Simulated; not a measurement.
The system is InPt.

```
Pt In
1.0
     1.58244    0.91362    4.32863
    -1.58244    0.91362    4.32863
     0.00000   -1.82725    4.32863
Pt In
1 1
Direct
  0.00000 0.00000 0.00000
  0.50000 0.50000 0.50000
```

The cell comes from a database or a generator and needn't be the stable form of this composition.

```yaml
Program: an electronic-structure code
Task: single point
Functional: PBEsol
Potentials_or_basis: built-in PAW
Cutoff: "420 eV (not typed: the program's choice for these potentials)"
k_mesh: 10 × 10 × 10
Occupations: fermi-dirac, width 0.05 eV
Spin: no spin polarisation
```

On this cell: pressure -6.8 GPa; largest force under 0.003 eV/Å; band gap on the k mesh none (metal or under the smearing width).

The same run follows on a disturbed copy (atoms moved at random, drawn with an rms of 0.05 Å):

```
Pt In
1.0
     1.58244    0.91362    4.32863
    -1.58244    0.91362    4.32863
     0.00000   -1.82725    4.32863
Pt In
1 1
Direct
  0.96986 0.02138 0.00763
  0.47725 0.51998 0.50635
```

Problem. What does the disturbed cell give?

Solution. The energy (extrapolated to zero smearing) moves by +0.9 meV/atom; pressure -6.8 GPa; largest force 0.149 eV/Å; band gap on the k mesh none (metal or under the smearing width).

Forces in eV/Å, atoms in the order of the input:
```
Pt   0.031  0.017  0.145
In  -0.031 -0.017 -0.145
```

Stress tensor (GPa, compression positive):
```
-6.71 -0.02  0.02
-0.02 -6.69  0.01
 0.02  0.01 -6.86
```

Caveats: the PAW data sets come from PBE, with cores solved anew for the run's functional, which leaves a small shift of forces and pressure.

Run times: of two timed runs behind this (PBEsol single point; inputs of 2 atoms), the shorter took 3.2 s of wall time and the longer 19 s, on one thread of Intel Xeon at 2.3 GHz. Launch command: `dft run input.yaml --threads 1 --pin off --max-ram 3584MiB --backend cpu --events-out ev --progress --plain --runs-dir out`. The hosts were shared, so the times are rough. The program was a development build.
